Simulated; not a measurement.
# Ga3Se: convergence and cost, part 3 of 4

This session on Ga3Se sets out to relax the cell with several choices of dispersion correction.

DFT PBEsol, scalar-relativistic, plane waves, PAW for the base; runs at other levels say so in their headings and inputs. The steps go on from the part before. Steps at another level of theory say so in their titles or inputs.

## Step 5: Relaxing with dispersion correction D4

input.yaml

```yaml
crystal:
  lattice:
    - [4.432465, 0.0, 0.0]
    - [0.0, 4.432465, 0.0]
    - [0.0, 0.0, 4.432465]
  atoms:
    - { symbol: Ga, position: [0.0, 0.5, 0.5] }
    - { symbol: Ga, position: [0.5, 0.0, 0.5] }
    - { symbol: Ga, position: [0.5, 0.5, 0.0] }
    - { symbol: Se, position: [0.0, 0.0, 0.0] }
basis:
  ecutwfc: 420
kpoints:
  mp_grid: { grid: [10, 10, 10] }
hamiltonian:
  xc: pbesol
  dispersion: d4
scf:
  occupations: { method: gaussian, width: 0.1 }
output:
  forces: true
  stress: true
  eigenvalues: true
relax:
  adjacent_minimum: "off"
  f_tol: 0.01
  max_steps: 60
  cell: { stress_tol: 0.05 }
```

Run with:

```bash
$ dft run input.yaml --threads 1 --pin off --max-ram 2560MiB --backend cpu --events-out ev --progress --plain --runs-dir out
```

Standard output:

```text
Warning: RAYON_NUM_THREADS=1 ignored (pool sized by the plan → 1); use --threads N
Engine: dft, x86_64-unknown-linux-gnu
Pseudopotentials: kind: paw
Pseudopotential: Ga, paw, valence charge 13, recommended cutoff 420 eV (normal), Ga.paw
Pseudopotential: Se, paw, valence charge 16, recommended cutoff 420 eV (normal), Se.paw
Functional definition: PBEsol
  exchange = pbesol_x
  correlation = pbesol_c
Crystal: 4 atoms, lattice volume = 87.084 Å³
Basis set: ecut = 420 eV, 1743 PW (Γ), exchange–correlation on 60×60×60 points (8 copies of the dense FFT grid, shifted against one another)
Bands: 33, of which v1, the nominal top of the filled ones, is band 28 counted from 1 (27 counted from 0)
Symmetry: 48 space group operations
Space group: Pm-3m (ITA 221), of the structure as read, at distance tolerance 4.4e-5 Å
k-points: 56 of 1000
Non-local potential: Ga, projectors of the file, l = 0: 2, l = 1: 2, l = 2: 3, l = 3: 1
Non-local potential: Se, projectors of the file, l = 0: 2, l = 1: 2, l = 2: 3, l = 3: 1
PAW form: soft (Blöchl's): semilocal exchange-correlation on the pseudo side does not see the compensation charge
PAW frozen core: Ga, regenerated for the run's functional, and the local potential with it (the file was generated under x = pbe(κ = 0.804, μ = 0.2195149727645171), c = pbe(β = 0.06672455060314922))
PAW frozen core: Se, regenerated for the run's functional, and the local potential with it (the file was generated under x = pbe(κ = 0.804, μ = 0.2195149727645171), c = pbe(β = 0.06672455060314922))
PAW one-centre angular grid: Ga, 590 points (default); XC on 64 Gauss nodes
PAW one-centre angular grid: Se, 590 points (default); XC on 64 Gauss nodes
Initial density: superposition of atomic densities (neutral atoms: chi_scale 0, normalization atom), corrected by the library's trained network
Initial wavefunctions: pseudopotential atomic-orbital guess
Functional: x = pbesol(κ = 0.804, μ = 0.12345679012345678), c = pbesol(β = 0.046)
SCF iter   1: F=—  HF=-16654.825075 eV  |F-HF|=—  |Δ(HF+E_count)|=         —  Δρ=2.61e-3  dr2=1.27e-2  ethr=1.77e-3  ⟨swp⟩=6.2  Hψ=6729  notcnv=0
preconditioner: auto → Kerker (q_TF=auto, 2.527 Å⁻¹)  [metal: Δε(μ)=0.040 eV  Ē_g=14.267 eV  σ=0.100 eV  W_gap=0.22  n_scr=26 (ndim 8)  ℏωp=26.7 eV  f_vac=0.000  D(μ)=2.49/eV (n_scr^D=18)]
SCF iter   2: F=—  HF=-16654.820746 eV  |F-HF|=—  |Δ(HF+E_count)|=   4.33e-3  Δρ=1.15e-3  dr2=2.72e-3  ethr=2.31e-5  ⟨swp⟩=2.6  Hψ=3665  notcnv=0
SCF iter   3: F=—  HF=-16654.820200 eV  |F-HF|=—  |Δ(HF+E_count)|=   5.46e-4  Δρ=4.90e-4  dr2=4.01e-4  ethr=4.95e-6  ⟨swp⟩=1.8  Hψ=1908  notcnv=0
SCF iter   4: F=—  HF=-16654.820115 eV  |F-HF|=—  |Δ(HF+E_count)|=   8.52e-5  Δρ=2.03e-4  dr2=3.51e-5  ethr=7.29e-7  ⟨swp⟩=2.9  Hψ=3080  notcnv=0  defer=1
SCF iter   5: F=—  HF=-16654.820072 eV  |F-HF|=—  |Δ(HF+E_count)|=   4.22e-5  Δρ=7.29e-5  dr2=6.73e-6  ethr=6.37e-8  ⟨swp⟩=2.0  Hψ=3052  notcnv=0  defer=2
SCF iter   6: F=—  HF=-16654.820068 eV  |F-HF|=—  |Δ(HF+E_count)|=   4.13e-6  Δρ=3.01e-5  dr2=1.06e-6  ethr=1.22e-8  ⟨swp⟩=2.0  Hψ=3332  notcnv=0  defer=2
SCF iter   7: F=-16654.820068 eV  HF=-16654.820068 eV  |F-HF|=8.19e-8  |Δ(HF+E_count)|=   2.77e-7  Δρ=6.86e-6  dr2=6.40e-8  ethr=1.82e-10  ⟨swp⟩=5.7  Hψ=8426  notcnv=0
SCF 1 converged in 7 iterations: F = -16654.820068 eV  dr2 = 6.40e-8
relax step   1: F+E_penalty+E_count = -16654.82006783 eV  Δ(F+E_penalty+E_count) = +0.000e0 eV  max|allowed force component| = 1.816e-28 eV/Å  Δτ_max = 0.0000 Å  P = -5.384 GPa  Ω = 87.084 Å³  (7 SCF iters, dr2 threshold 1.00e-7 eV, accepted)
Crystal: 4 atoms, lattice volume = 76.374 Å³
Basis set: ecut = 420 eV, 1503 PW (Γ), exchange–correlation on 60×60×60 points (8 copies of the dense FFT grid, shifted against one another)
Initial density: handed on by an earlier stage of this run
Initial wavefunctions: those handed on with the density
iter 1 solved again at ethr=3.08e-4 eV; its pass at ethr=3.10e-3 eV (dr2=1.70e-1 eV) is discarded
SCF iter   1: F=—  HF=-16655.075647 eV  |F-HF|=—  |Δ(HF+E_count)|=         —  Δρ=8.77e-3  dr2=1.69e-1  ethr=3.08e-4  ⟨swp⟩=1.0  Hψ=8831  notcnv=0
preconditioner: auto → Kerker (q_TF=auto, 2.583 Å⁻¹)  [metal: Δε(μ)=0.028 eV  Ē_g=14.737 eV  σ=0.100 eV  W_gap=0.16  n_scr=26 (ndim 8)  ℏωp=28.5 eV  f_vac=0.000  D(μ)=2.72/eV (n_scr^D=18)]
SCF iter   2: F=—  HF=-16655.044935 eV  |F-HF|=—  |Δ(HF+E_count)|=   3.07e-2  Δρ=4.20e-3  dr2=4.73e-2  ethr=3.07e-4  ⟨swp⟩=1.9  Hψ=2086  notcnv=0
SCF iter   3: F=—  HF=-16655.032248 eV  |F-HF|=—  |Δ(HF+E_count)|=   1.27e-2  Δρ=1.56e-3  dr2=4.76e-3  ethr=8.60e-5  ⟨swp⟩=2.2  Hψ=3006  notcnv=0
SCF iter   4: F=—  HF=-16655.030825 eV  |F-HF|=—  |Δ(HF+E_count)|=   1.42e-3  Δρ=8.74e-4  dr2=8.12e-4  ethr=8.66e-6  ⟨swp⟩=2.1  Hψ=3361  notcnv=0
SCF iter   5: F=—  HF=-16655.030633 eV  |F-HF|=—  |Δ(HF+E_count)|=   1.92e-4  Δρ=3.49e-4  dr2=1.09e-4  ethr=1.48e-6  ⟨swp⟩=2.0  Hψ=3124  notcnv=0
SCF iter   6: F=—  HF=-16655.030515 eV  |F-HF|=—  |Δ(HF+E_count)|=   1.18e-4  Δρ=1.74e-4  dr2=1.95e-5  ethr=1.97e-7  ⟨swp⟩=2.0  Hψ=3394  notcnv=0  defer=1
SCF iter   7: F=—  HF=-16655.030508 eV  |F-HF|=—  |Δ(HF+E_count)|=   7.30e-6  Δρ=2.36e-5  dr2=5.89e-7  ethr=3.54e-8  ⟨swp⟩=3.0  Hψ=3410  notcnv=0  defer=1
SCF iter   8: F=-16655.030508 eV  HF=-16655.030508 eV  |F-HF|=3.38e-9  |Δ(HF+E_count)|=   6.13e-8  Δρ=6.31e-6  dr2=2.40e-8  ethr=7.27e-10  ⟨swp⟩=5.3  Hψ=6961  notcnv=0
SCF 2 converged in 8 iterations: F = -16655.030508 eV  dr2 = 2.40e-8
relax step   2: F+E_penalty+E_count = -16655.03050811 eV  Δ(F+E_penalty+E_count) = -2.104e-1 eV  max|allowed force component| = 2.761e-29 eV/Å  Δτ_max = 0.0000 Å  P = -0.140 GPa  Ω = 76.374 Å³  energy of the carried Pulay correction = +1.811e-3 eV  (8 SCF iters, dr2 threshold 4.00e-7 eV, accepted)
Crystal: 4 atoms, lattice volume = 76.125 Å³
iter 1 solved again at ethr=1.93e-7 eV; its pass at ethr=3.10e-3 eV (dr2=1.06e-4 eV) is discarded
SCF iter   1: F=—  HF=-16655.030673 eV  |F-HF|=—  |Δ(HF+E_count)|=         —  Δρ=2.22e-4  dr2=1.06e-4  ethr=1.93e-7  ⟨swp⟩=2.0  Hψ=7678  notcnv=0
preconditioner: auto → Kerker (q_TF=auto, 2.584 Å⁻¹)  [metal: Δε(μ)=0.018 eV  Ē_g=14.694 eV  σ=0.100 eV  W_gap=0.10  n_scr=26 (ndim 8)  ℏωp=28.5 eV  f_vac=0.000  D(μ)=2.59/eV (n_scr^D=18)]
SCF iter   2: F=—  HF=-16655.030657 eV  |F-HF|=—  |Δ(HF+E_count)|=   1.62e-5  Δρ=1.09e-4  dr2=3.15e-5  ethr=1.93e-7  ⟨swp⟩=1.6  Hψ=1898  notcnv=0
SCF iter   3: F=—  HF=-16655.030630 eV  |F-HF|=—  |Δ(HF+E_count)|=   2.67e-5  Δρ=3.88e-5  dr2=2.70e-6  ethr=5.72e-8  ⟨swp⟩=2.3  Hψ=2513  notcnv=0
SCF iter   4: F=—  HF=-16655.030629 eV  |F-HF|=—  |Δ(HF+E_count)|=   8.01e-7  Δρ=2.20e-5  dr2=4.97e-7  ethr=4.91e-9  ⟨swp⟩=2.0  Hψ=3249  notcnv=0
SCF iter   5: F=—  HF=-16655.030629 eV  |F-HF|=—  |Δ(HF+E_count)|=   1.32e-7  Δρ=8.65e-6  dr2=7.70e-8  ethr=9.04e-10  ⟨swp⟩=2.0  Hψ=3102  notcnv=0
SCF iter   6: F=-16655.030629 eV  HF=-16655.030629 eV  |F-HF|=7.54e-9  |Δ(HF+E_count)|=   5.86e-8  Δρ=4.42e-6  dr2=1.27e-8  ethr=8.85e-11  ⟨swp⟩=4.0  Hψ=6685  notcnv=0
SCF 3 converged in 6 iterations: F = -16655.030629 eV  dr2 = 1.27e-8
relax step   3: F+E_penalty+E_count = -16655.03062915 eV  Δ(F+E_penalty+E_count) = -1.210e-4 eV  max|allowed force component| = 5.660e-29 eV/Å  Δτ_max = 0.0000 Å  P = +0.042 GPa  Ω = 76.125 Å³  energy of the carried Pulay correction = +1.856e-3 eV  (6 SCF iters, dr2 threshold 4.87e-8 eV, accepted)
Initial wavefunctions: pseudopotential atomic-orbital guess (no wavefunctions were taken with the density)
iter 1 solved again at ethr=4.35e-8 eV; its pass at ethr=3.10e-3 eV (dr2=2.39e-5 eV) is discarded
SCF iter   1: F=—  HF=-16655.028452 eV  |F-HF|=—  |Δ(HF+E_count)|=         —  Δρ=1.47e-4  dr2=5.85e-6  ethr=4.35e-8  ⟨swp⟩=3.0  Hψ=11928  notcnv=0
preconditioner: auto → Kerker (q_TF=auto, 2.584 Å⁻¹)  [metal: Δε(μ)=0.017 eV  Ē_g=14.693 eV  σ=0.100 eV  W_gap=0.10  n_scr=26 (ndim 8)  ℏωp=28.5 eV  f_vac=0.000  D(μ)=2.58/eV (n_scr^D=18)]
SCF iter   2: F=—  HF=-16655.028433 eV  |F-HF|=—  |Δ(HF+E_count)|=   1.88e-5  Δρ=1.60e-4  dr2=9.01e-6  ethr=1.06e-8  ⟨swp⟩=2.1  Hψ=3131  notcnv=0
SCF iter   3: F=—  HF=-16655.028431 eV  |F-HF|=—  |Δ(HF+E_count)|=   2.17e-6  Δρ=4.07e-5  dr2=6.53e-7  ethr=1.06e-8  ⟨swp⟩=2.0  Hψ=3079  notcnv=0
SCF iter   4: F=—  HF=-16655.028431 eV  |F-HF|=—  |Δ(HF+E_count)|=   3.97e-7  Δρ=8.73e-6  dr2=6.16e-8  ethr=1.19e-9  ⟨swp⟩=2.0  Hψ=3098  notcnv=0
SCF iter   5: F=—  HF=-16655.028431 eV  |F-HF|=—  |Δ(HF+E_count)|=   6.86e-8  Δρ=3.92e-6  dr2=8.62e-9  ethr=1.12e-10  ⟨swp⟩=2.0  Hψ=3393  notcnv=0
SCF iter   6: F=—  HF=-16655.028431 eV  |F-HF|=—  |Δ(HF+E_count)|=   3.22e-9  Δρ=1.13e-6  dr2=7.85e-10  ethr=1.57e-11  ⟨swp⟩=2.0  Hψ=3385  notcnv=0
SCF iter   7: F=-16655.028431 eV  HF=-16655.028431 eV  |F-HF|=3.64e-12  |Δ(HF+E_count)|=  1.20e-10  Δρ=1.99e-7  dr2=2.99e-11  ethr=1.00e-12  ⟨swp⟩=3.9  Hψ=7381  notcnv=0
SCF 4 converged in 7 iterations: F = -16655.028431 eV  dr2 = 2.99e-11
relax step   4: F+E_penalty+E_count = -16655.02843109 eV  Δ(F+E_penalty+E_count) = +2.198e-3 eV  max|allowed force component| = 1.979e-29 eV/Å  Δτ_max = 0.0000 Å  P = +0.048 GPa  Ω = 76.125 Å³  stress off target by 4.76e-2 GPa  SCF on the basis re-selected at this cell (its energy is not comparable with the rows above)  (7 SCF iters)
basis re-selected at this cell: Δ(F+E_penalty+E_count) = +2.198e-3 eV, ΔP = +0.006 GPa vs the last step (what re-selecting the basis moved, of the pressure what is left beyond the Pulay correction that the steps carried, after the strain that the cell walked since its last selection, with what the two solves' SCF thresholds leave and, on support functions, any second-order correction that the steps lacked; it is no measure of the basis error at this ecutwfc). This SCF's stress stands 4.76e-2 GPa from its target on what of the cell is left free (relax.cell.stress_tol is 5.00e-2 GPa) and its largest allowed force component is 1.98e-29 eV/Å (relax.f_tol is 1.00e-2 eV/Å): within both
SCF converged after 7 iterations
Free energy (F): -16655.028431 eV
Harris-Foulkes:  -16655.028431 eV  (|F-HF|=3.64e-12)
Internal energy: -16655.015520 eV  (E = F + TS)
E sigma→0 (E₀):  -16655.021976 eV
Entropy (-TS):   -0.012911 eV (-3.228 meV/atom)
Fermi energy:    10.349584 eV
--- Per-component energies (eV) ---
  E_band       = -442.089585
  E_kinetic    = 463.285253
  E_local      = -7418.702472  (includes V_loc(G=0)·N_el)
  E_nonlocal   = 675.581781
  E_hartree    = 3552.188732
  E_xc         = -311.790320
  E_vxc        = -275.113447  (∫ρ·V_xc dr)
  E_paw        = -7701.895648  (= ΣΔE_a)
  E_vpaw       = -991.517572  (= ΣTr[D̂ρ^β])
  E_aug_tail   = -0.000927  (compensation charges beyond the density's cutoff)
  E_ewald      = -5916.168552
  E_disp       = -1.110751  (pairwise vdW)
  E_core_change = 3.597384  (= ΣΔE_core)
  E_smearing   = -0.012911  (= −TS)
  E_closure    = 0.000000  (closes the sum)
  Σ components = -16655.028431   (vs F -16655.028431, Δ=0.00e0)
--- Forces (eV/Å), atoms counted from 1 ---
  atom   1  Ga     0.00000000    -0.00000000    -0.00000000
  atom   2  Ga    -0.00000000     0.00000000    -0.00000000
  atom   3  Ga     0.00000000     0.00000000    -0.00000000
  atom   4  Se    -0.00000000     0.00000000     0.00000000
  max |Σ_I F_I| component: 4.22e-29 eV/Å
--- Stress (GPa, compression-positive) ---
        0.047647       0.000000      -0.000000
        0.000000       0.047647       0.000000
       -0.000000       0.000000       0.047647
  P = ⅓ Tr σ = 0.0476 GPa (0.476 kbar)
--- Band table (eV; the first three rows and the last of 56) ---
  k-point 0: bands = ["-37.9121", "-37.9121", "-37.9120", "-37.9120", "-37.9120", "-4.8059", "-4.7043", "-4.7043", "-4.7043", "-4.6347", "-4.6347", "-4.5185", "-4.5185", "-4.5185", "-4.4295", "-4.4295", "-4.4113", "-4.3555", "-4.3555", "-4.3555", "-3.9084", "2.6712", "5.9922", "5.9922", "5.9922", "7.6797", "7.6797", "12.1283", "12.1283", "12.1283", "15.0800", "15.0800", "15.0800"]
  k-point 1: bands = ["-37.9121", "-37.9121", "-37.9120", "-37.9120", "-37.9120", "-4.7920", "-4.7024", "-4.6975", "-4.6975", "-4.6335", "-4.6292", "-4.5202", "-4.5194", "-4.5194", "-4.4344", "-4.4294", "-4.4153", "-4.3646", "-4.3646", "-4.3555", "-3.8720", "2.5282", "5.6060", "6.0663", "6.0663", "7.7426", "8.3328", "11.8857", "11.9738", "11.9738", "14.4359", "14.7482", "14.7482"]
  k-point 2: bands = ["-37.9121", "-37.9120", "-37.9120", "-37.9120", "-37.9120", "-4.7547", "-4.6975", "-4.6777", "-4.6777", "-4.6303", "-4.6139", "-4.5249", "-4.5220", "-4.5220", "-4.4507", "-4.4297", "-4.4261", "-4.3904", "-4.3904", "-4.3555", "-3.7676", "2.1211", "5.1882", "6.2798", "6.2798", "7.9256", "9.3353", "11.4734", "11.4734", "11.6152", "13.3287", "14.4440", "14.4440"]
  k-point 55: bands = ["-37.9121", "-37.9121", "-37.9121", "-37.9119", "-37.9119", "-4.8952", "-4.6360", "-4.6360", "-4.6360", "-4.6113", "-4.6113", "-4.6113", "-4.4905", "-4.4905", "-4.4693", "-4.4693", "-4.4693", "-4.3904", "-4.3904", "-4.3904", "-2.4717", "4.6517", "4.6517", "4.6517", "5.1218", "5.1218", "5.1218", "6.2896", "14.9376", "14.9376", "14.9376", "19.9307", "19.9307"]
--- Relaxed structure (3 steps of the walk, 3 accepted, 1 SCFs on fresh bases) ---
  F+E_penalty+E_count = -16655.02843109 eV   max|allowed force component| = 1.979e-29 eV/Å   (the final SCF, on the basis selected at the relaxed cell)
  cell:  # Å, volume = 76.1246 Å³
    - [4.238138006344984, 5.456801509097168e-34, 1.2839532962581573e-33]
    - [5.456801509097168e-34, 4.238138006344984, -2.5679065925163143e-34]
    - [0.0, -2.5679065925163143e-34, 4.238138006344984]
  atoms:
    - { symbol: Ga, position: [2.9256696425594766e-33, 0.49999999999999994, 0.49999999999999994] }
    - { symbol: Ga, position: [0.49999999999999994, -5.938240363610694e-34, 0.49999999999999994] }
    - { symbol: Ga, position: [0.49999999999999994, 0.49999999999999994, -2.317362093116466e-34] }
    - { symbol: Se, position: [-1.4773183343616916e-33, 2.7518674855754064e-34, 1.6369368435690476e-48] }
```

Run time: 40 s. Hardware: 1 thread of Intel Xeon at 2.70GHz, shared host; peak memory 0.46 GiB.

The steps of the relaxation:

| step | energy from step 1 (eV/cell) | largest force component (eV/Å) | pressure (GPa) | volume (Å³) |
| --- | --- | --- | --- | --- |
| 1 | 0.0000 | 0.0000 | -5.38 | 87.08 |
| 2 | -0.2104 | 0.0000 | -0.14 | 76.37 |
| 3 | -0.2106 | 0.0000 | 0.04 | 76.12 |
| 4 | -0.2084 | 0.0000 | 0.05 | 76.12 |

Step 1 is the start. Step 4 repeats the geometry before it on a plane-wave basis chosen anew for that cell, so its energy need not be comparable with the rows above.

|  | before | after | change |
| --- | --- | --- | --- |
| a (Å) | 4.432 | 4.238 | -4.4 % |
| b (Å) | 4.432 | 4.238 | -4.4 % |
| c (Å) | 4.432 | 4.238 | -4.4 % |
| volume (Å³/atom) | 21.77 | 19.03 | -12.6 % |
| shortest distance (Å) | 3.134 | 2.997 | -4.4 % |
| space group (0.01 Å) | Pm-3m | Pm-3m | same |

The run keeps the 48 symmetry operations of the start, so it could not have lowered the symmetry.

This run gives -4163.7555 eV/atom at zero smearing, volume 19.03 Å³/atom and no gap on the mesh.

(Part 3 of 4 ends here.)
